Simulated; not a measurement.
## SrSi3Ni: band structure with r2SCAN

The system is SrSi3Ni.

```xyz
5
Lattice="-2.0862 2.0862 4.8908 2.0862 -2.0862 4.8908 2.0862 2.0862 -4.8908" Properties=species:S:1:pos:R:3 pbc="T T T"
Sr    0.0000    0.0000    5.8582
Ni    0.0000    0.0000    2.3943
Si    0.0000    2.0862    3.4232
Si    2.0862    0.0000    3.4232
Si    0.0000    0.0000    0.0205
```

The cell comes from a database or a generator and needn't be the stable form of this composition.

| Item | Value |
| --- | --- |
| Program | unnamed code |
| Task | band structure |
| Functional | r2SCAN |
| Potentials or basis | built-in PAW |
| Cutoff | 500 eV (not typed: the program's choice for these potentials) |
| k mesh | 9 × 9 × 9 |
| Occupations | fermi-dirac, width 0.05 eV |
| Spin | non-collinear spin, ferromagnetic start, spin-orbit coupling |
| Starting moments | [[0.0, 0.0, 0.0], [1.0, 0.0, 0.0], [0.0, 0.0, 0.0], [0.0, 0.0, 0.0], [0.0, 0.0, 0.0]] μB |
| Path | [["G", "X", "Y", "S", "G", "Z", "S1", "N", "P", "Y1", "Z"], ["X", "P"]] |
| Points for each segment of the path | 14 |

The pressure is 0.0 GPa, the largest force is 0.071 eV/Å and the band gap on the k mesh is none (metal or under the smearing width). The net moment is 0.00 μB per cell and the absolute moment is 0.00 μB per cell.

Forces in eV/Å, atoms in the order of the input:
```
Sr   0.000  0.000  0.020
Ni   0.000  0.000 -0.021
Si   0.000  0.000 -0.035
Si   0.000  0.000 -0.035
Si   0.000  0.000  0.071
```

Stress tensor (GPa, compression positive):
```
 0.03  0.00  0.00
 0.00  0.03  0.00
 0.00  0.00 -0.08
```

Levels at the corners of the path, in eV from the Fermi level:
| point | band 37 | band 38 | band 39 | band 40 | band 41 | band 42 | band 43 | band 44 |
| --- | --- | --- | --- | --- | --- | --- | --- | --- |
| Γ | -1.61 | -1.61 | 0.37 | 0.37 | 0.45 | 0.45 | 0.93 | 0.93 |
| X | -2.05 | -2.05 | -1.85 | -1.85 | 2.13 | 2.13 | 3.13 | 3.13 |
| Y | -1.94 | -1.94 | -1.66 | -1.58 | 2.03 | 2.03 | 3.07 | 3.07 |
| S | -1.22 | -1.21 | -0.27 | -0.23 | 0.21 | 0.24 | 1.67 | 1.67 |
| Γ | -1.61 | -1.61 | 0.37 | 0.37 | 0.45 | 0.45 | 0.93 | 0.93 |
| Z | -0.39 | -0.39 | 1.32 | 1.32 | 1.56 | 1.56 | 1.60 | 1.60 |
| S1 | -1.22 | -1.21 | -0.27 | -0.23 | 0.21 | 0.24 | 1.67 | 1.67 |
| N | -0.82 | -0.82 | -0.44 | -0.44 | -0.22 | -0.22 | 1.63 | 1.63 |
| P | -2.07 | -2.07 | -1.90 | -1.90 | 1.34 | 1.34 | 3.77 | 3.77 |
| Y1 | -1.94 | -1.94 | -1.66 | -1.58 | 2.03 | 2.03 | 3.07 | 3.07 |
| Z | -0.39 | -0.39 | 1.32 | 1.32 | 1.56 | 1.56 | 1.60 | 1.60 |
| X | -2.05 | -2.05 | -1.85 | -1.85 | 2.13 | 2.13 | 3.13 | 3.13 |
| P | -2.07 | -2.07 | -1.90 | -1.90 | 1.34 | 1.34 | 3.77 | 3.77 |

Moments on the atoms (μB; x, y, z):
```
Sr  0.00 0.00 0.00
Ni  0.00 0.00 0.00
Si  0.00 0.00 0.00
Si  0.00 0.00 0.00
Si  0.00 0.00 0.00
```

Run time: 4.1 min on 2 threads of AMD EPYC 9R45 96-Core Processor (Zen 5) (shared host), peak memory 2.5 GiB.

Caveat: the magnetic or orbital state may not be the lowest; the PAW data sets come from PBE, with cores solved anew for the run's functional, which leaves a small shift of forces and pressure; the starting moments weren't kept.
